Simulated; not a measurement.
# SnO: field gradients as cell or settings change, part 2 of 4

Aim: follow the field gradients at the nuclei of SnO through further changes. The cell is a COD entry. Its positions were relaxed in an earlier run. Planned: ions relaxed at fixed cell; functional r2SCAN at the relaxed positions; a check of algorithm with beta with ndim with xc with shift; a check of accuracy.

DFT, PBE, plane-wave PAW, default files, scalar-relativistic, frozen cores, as far as a step names no other. The steps go on from the part before.

## Step 3: Functional r2SCAN at the relaxed positions

The input, input.yaml:

```yaml
crystal:
  lattice:
    - [2.5, -2.86, 0.0]
    - [2.5, 2.86, 0.0]
    - [0.0, 0.0, 11.12]
  atoms:
    - { symbol: Sn, position: [6.44613e-05, -6.44613e-05, -0.0141813991] }
    - { symbol: Sn, position: [-6.44613e-05, 6.44613e-05, 0.4858186009] }
    - { symbol: Sn, position: [0.4996782207, 0.5003217793, 0.2711709667] }
    - { symbol: Sn, position: [0.5003217793, 0.4996782207, 0.7711709667] }
    - { symbol: O, position: [0.9998128461, 0.5000024912, 0.3785052162] }
    - { symbol: O, position: [0.0001871539, 0.4999975088, 0.8785052162] }
    - { symbol: O, position: [0.4999975088, 0.0001871539, 0.3785052162] }
    - { symbol: O, position: [0.5000024912, 0.9998128461, 0.8785052162] }
kpoints:
  mp_grid: { grid: [8, 8, 3] }
scf:
  occupations: { method: fermi_dirac, width: 0.02 }
hamiltonian:
  xc: r2scan
  pseudopotentials: { kind: paw, frozen_core: stored }
output:
  forces: true
  stress: true
  populations: true
  efg: { quadrupole_moments_barn: { Sn: -0.132, O: -0.02558 } }
```

On the command line:

```sh
$ dft run input.yaml --threads 1 --pin off --max-ram 3072MiB --backend cpu --events-out ev --progress --plain --runs-dir out
```

Standard output:

```text
Warning: RAYON_NUM_THREADS=1 ignored (pool sized by the plan → 1); use --threads N
Sn: output.efg is read without spin–orbit coupling, which moves field gradients at and beside such atoms by some per cent and up to a factor of two; PAW files take it under magnetization.noncollinear and magnetization.spin_orbit
Engine: dft, x86_64-unknown-linux-gnu
Pseudopotentials: kind: paw
Pseudopotential: Sn, paw, valence charge 14, recommended cutoff 500 eV (meta_gga), Sn.paw
Pseudopotential: O, paw, valence charge 6, recommended cutoff 500 eV (meta_gga), O.paw
Functional definition: r2SCAN
  parameter k0 = 0.174
  parameter k1 = 0.065
  parameter a1 = 4.9479
  exchange = r2scan_x(k0 = k0, k1 = k1, a1 = a1)
  correlation = r2scan_c
Crystal: 8 atoms, lattice volume = 159.016 Å³
Basis set: ecut = 500 eV, 3995 PW (Γ), exchange–correlation on 120×120×360 points (64 copies of the dense FFT grid, shifted against one another)
Bands: 48, of which v1, the nominal top of the filled ones, is band 40 counted from 1 (39 counted from 0)
Symmetry: 4 space group operations
Space group: Cmc21 (ITA 36), of the structure as read, at distance tolerance 5.4e-5 Å
k-points: 42 of 192 (time reversal used)
Non-local potential: Sn, projectors of the file, l = 0: 2, l = 1: 2, l = 2: 2, l = 3: 2
Non-local potential: O, projectors of the file, l = 0: 2, l = 1: 2, l = 2: 1
PAW form: soft (Blöchl's): semilocal exchange-correlation on the pseudo side does not see the compensation charge
PAW frozen core: Sn, as the file was generated: the input asks for it (`frozen_core: stored`)
PAW frozen core: O, as the file was generated: the input asks for it (`frozen_core: stored`)
PAW one-centre angular grid: Sn, 590 points (default); XC on 249 of its mesh's 2787 points in the sphere
PAW one-centre angular grid: O, 302 points (default); XC on 160 Gauss nodes
Initial density: superposition of atomic densities (neutral atoms: chi_scale 0, normalization atom), corrected by the library's trained network
Initial wavefunctions: pseudopotential atomic-orbital guess
Functional: x = r2scan, c = r2scan; τ floored in thin density (d = 2e-4 eV/Å³)
SCF iter   1: F=—  HF=-26428.413744 eV  |F-HF|=—  |Δ(HF+E_count)|=         —  Δρ=7.78e-3  dr2=9.66e-2  dr2_τ=2.27e-1  ethr=1.77e-3  ⟨swp⟩=6.3  Hψ=7739  notcnv=0  defer=1
preconditioner: auto → Resta (q_TF=auto, 2.433 Å⁻¹)  ε∞=3.0  [insulator: Δε(μ)=0.922 eV  Ē_g=18.677 eV  σ=0.020 eV  W_gap=1.00  n_scr=42 (ndim 8)  ℏωp=26.3 eV  f_vac=0.058  D(μ)=0.00/eV (n_scr^D=0)  ε∞_Penn≈3.0]
SCF iter   2: F=—  HF=-26428.558960 eV  |F-HF|=—  |Δ(HF+E_count)|=   1.45e-1  Δρ=4.64e-3  dr2=2.18e-2  dr2_τ=2.00e-3  ethr=1.21e-4  ⟨swp⟩=2.9  Hψ=3497  notcnv=0  defer=128
SCF iter   3: F=—  HF=-26428.558448 eV  |F-HF|=—  |Δ(HF+E_count)|=   5.12e-4  Δρ=1.31e-3  dr2=2.68e-3  dr2_τ=2.98e-4  ethr=2.72e-5  ⟨swp⟩=3.0  Hψ=3705  notcnv=0  defer=128
SCF iter   4: F=—  HF=-26428.558471 eV  |F-HF|=—  |Δ(HF+E_count)|=   2.27e-5  Δρ=3.68e-4  dr2=2.29e-4  dr2_τ=1.56e-5  ethr=3.35e-6  ⟨swp⟩=2.0  Hψ=2893  notcnv=0  defer=128
SCF iter   5: F=—  HF=-26428.558489 eV  |F-HF|=—  |Δ(HF+E_count)|=   1.80e-5  Δρ=1.42e-4  dr2=3.63e-5  dr2_τ=2.27e-6  ethr=2.86e-7  ⟨swp⟩=2.0  Hψ=2620  notcnv=0  defer=128
SCF iter   6: F=—  HF=-26428.558493 eV  |F-HF|=—  |Δ(HF+E_count)|=   4.30e-6  Δρ=2.95e-5  dr2=1.46e-6  dr2_τ=3.55e-8  ethr=4.54e-8  ⟨swp⟩=2.0  Hψ=2550  notcnv=0  defer=128
SCF iter   7: F=-26428.558493 eV  HF=-26428.558493 eV  |F-HF|=7.73e-9  |Δ(HF+E_count)|=   4.76e-7  Δρ=7.15e-6  dr2=8.93e-8  dr2_τ=2.30e-9  ethr=1.25e-10  ⟨swp⟩=9.7  Hψ=10191  notcnv=0
SCF 1 converged in 7 iterations: F = -26428.558493 eV  dr2 = 8.93e-8
SCF converged after 7 iterations
Free energy (F): -26428.558493 eV
Harris-Foulkes:  -26428.558493 eV  (|F-HF|=7.73e-9)
Internal energy: -26428.558493 eV  (E = F + TS)
E sigma→0 (E₀):  -26428.558493 eV
Fermi energy:    8.456992 eV
--- Per-component energies (eV) ---
  E_band       = -546.081672
  E_kinetic    = 1449.347371
  E_local      = -6497.048369  (includes V_loc(G=0)·N_el)
  E_nonlocal   = 61.957895
  E_hartree    = 3412.985721
  E_xc         = -1792.314926
  E_vxc        = -839.089111  (∫ρ·V_xc dr)
  E_paw        = -17275.344770  (= ΣΔE_a)
  E_vpaw       = -1600.302461  (= ΣTr[D̂ρ^β])
  E_aug_tail   = 0.004069  (compensation charges beyond the density's cutoff)
  E_vtau       = 53.074284  (kinetic-family band-sum trace: ∫τ·v_τ [+ j·A + Jᵃ·Aᵃ] dr)
  E_ewald      = -5788.145484
  E_smearing   = -0.000000  (= −TS)
  E_closure    = -0.000000  (closes the sum)
  Σ components = -26428.558493   (vs F -26428.558493, Δ=0.00e0)
--- Forces (eV/Å), atoms counted from 1 ---
  atom   1  Sn     0.00000000    -0.00034623    -0.53890889
  atom   2  Sn     0.00000000     0.00034623    -0.53890889
  atom   3  Sn     0.00000000    -0.00326927     0.54089385
  atom   4  Sn     0.00000000     0.00326927     0.54089385
  atom   5  O      0.00782103     0.00125096    -0.00099827
  atom   6  O     -0.00782103    -0.00125096    -0.00099827
  atom   7  O     -0.00782103     0.00125096    -0.00099827
  atom   8  O      0.00782103    -0.00125096    -0.00099827
  max |Σ_I F_I| component: 2.32e-5 eV/Å
--- Stress (GPa, compression-positive) ---
        9.972542       0.000000       0.000000
        0.000000     -11.050358       0.000000
        0.000000       0.000000      -3.354859
  P = ⅓ Tr σ = -1.4776 GPa (-14.776 kbar)
--- PAW observables at the nuclei: V_zz in 10²¹ V/m², potentials from the cell's mean, atoms counted from 1 ---
  atom   1  Sn V_zz =   -18.568292   η = 0.2215   by run symmetry: allowed   C_q = +59.2653 MHz
            electrostatic potential = -8171.281007 V   contact ρ = none
  atom   2  Sn V_zz =   -18.568292   η = 0.2215   by run symmetry: allowed   C_q = +59.2653 MHz
            electrostatic potential = -8171.281007 V   contact ρ = none
  atom   3  Sn V_zz =   -18.567858   η = 0.2213   by run symmetry: allowed   C_q = +59.2639 MHz
            electrostatic potential = -8171.280427 V   contact ρ = none
  atom   4  Sn V_zz =   -18.567858   η = 0.2213   by run symmetry: allowed   C_q = +59.2639 MHz
            electrostatic potential = -8171.280427 V   contact ρ = none
  atom   5  O  V_zz =    -5.420864   η = 0.4068   by run symmetry: allowed   C_q = +3.3529 MHz
            electrostatic potential = -623.991478 V   contact ρ = none
  atom   6  O  V_zz =    -5.420864   η = 0.4068   by run symmetry: allowed   C_q = +3.3529 MHz
            electrostatic potential = -623.991478 V   contact ρ = none
  atom   7  O  V_zz =    -5.420864   η = 0.4068   by run symmetry: allowed   C_q = +3.3529 MHz
            electrostatic potential = -623.991478 V   contact ρ = none
  atom   8  O  V_zz =    -5.420864   η = 0.4068   by run symmetry: allowed   C_q = +3.3529 MHz
            electrostatic potential = -623.991478 V   contact ρ = none
--- Band table (eV; the first three rows and the last of 42) ---
  k-point 0: bands = ["-14.5099", "-14.5067", "-14.0882", "-14.0847", "-14.0830", "-14.0686", "-14.0489", "-14.0460", "-14.0230", "-14.0211", "-13.9988", "-13.9935", "-13.9681", "-13.9656", "-13.9656", "-13.9623", "-13.9612", "-13.9564", "-13.9506", "-13.9460", "-12.9770", "-12.9681", "-10.2925", "-10.2925", "-0.7294", "0.0153", "1.8459", "1.8693", "1.8954", "2.1441", "2.1843", "4.0717", "4.2351", "4.2389", "4.6630", "4.6792", "5.7054", "6.0799", "6.0912", "7.9970", "10.0710", "10.6386", "11.8201", "11.9834", "12.1146", "12.6517", "13.3065", "13.4607"]
  k-point 1: bands = ["-14.5091", "-14.5075", "-14.0873", "-14.0856", "-14.0797", "-14.0726", "-14.0482", "-14.0467", "-14.0225", "-14.0216", "-13.9976", "-13.9949", "-13.9675", "-13.9662", "-13.9647", "-13.9631", "-13.9571", "-13.9548", "-13.9519", "-13.9495", "-12.9748", "-12.9703", "-10.2925", "-10.2925", "-0.5924", "-0.2407", "1.8517", "1.8635", "2.1541", "2.1742", "2.3795", "3.3628", "4.2360", "4.2380", "4.6671", "4.6752", "6.0828", "6.0885", "6.4452", "7.4902", "10.2420", "10.5079", "12.0116", "12.0991", "12.1663", "12.5581", "12.8260", "13.3238"]
  k-point 2: bands = ["-14.5040", "-14.5013", "-14.0960", "-14.0921", "-14.0801", "-14.0681", "-14.0620", "-14.0615", "-14.0254", "-14.0246", "-14.0191", "-14.0140", "-13.9960", "-13.9897", "-13.9639", "-13.9631", "-13.9610", "-13.9505", "-13.9436", "-13.9407", "-12.8259", "-12.8172", "-10.3713", "-10.3709", "-0.6421", "0.0366", "1.8860", "1.9434", "1.9488", "2.1650", "2.1829", "3.3028", "4.0999", "4.5138", "4.5506", "4.7140", "5.7646", "5.8466", "6.0633", "7.9321", "10.5370", "10.9550", "10.9635", "12.3109", "12.4975", "12.6262", "12.9207", "12.9745"]
  k-point 41: bands = ["-14.5235", "-14.5200", "-14.4182", "-14.4117", "-14.0697", "-14.0668", "-14.0487", "-14.0486", "-14.0233", "-14.0229", "-14.0004", "-14.0000", "-13.9600", "-13.9507", "-13.9386", "-13.9319", "-13.9274", "-13.9266", "-13.9199", "-13.9169", "-11.4143", "-11.4085", "-10.9956", "-10.9906", "-1.2420", "-1.2087", "-0.3711", "-0.3677", "2.4265", "2.5122", "3.0778", "3.1505", "5.2539", "5.2540", "5.2586", "5.6100", "6.3384", "6.4315", "6.4956", "6.4957", "9.1987", "9.5970", "9.9776", "10.3152", "12.5517", "12.5966", "12.8135", "13.3239"]
--- Löwdin populations: 8 sites ---
  site symbol       q [e]
     0     Sn     13.1337
     1     Sn     13.1337
     2     Sn     13.1338
     3     Sn     13.1338
     4      O      6.7983
     5      O      6.7983
     6      O      6.7983
     7      O      6.7983
  spilling = 0.003398 (of n_electrons = 80.000000)
```

Run time: 2.2 min. Hardware: 1 thread of Intel Xeon at 2.50GHz (Skylake/Cascade Lake), shared host; peak memory 0.81 GiB.

State: gap on the mesh 0.92 eV, largest force 0.541 eV/Å, pressure -1.5 GPa.

What changed since step 2 (V_zz in 10²¹ V/m²):

```tsv
site	atoms	V_zz, PBE, rigid cores	V_zz, r2SCAN, rigid cores	η, PBE, rigid cores	η, r2SCAN, rigid cores
Sn	1, 2, 3, …	-17.54	-18.57	0.26	0.22
O	5, 6, 7, …	-5.15	-5.42	0.42	0.41
```

The sizes of the gradients above 0.15 moved by 6 % at Sn (-17.54 to -18.57). The cutoff follows the datasets, from 420 to 500 eV. With rigid cores the core electrons don't respond to the crystal's field.

(Continued in part 3 of 4.)
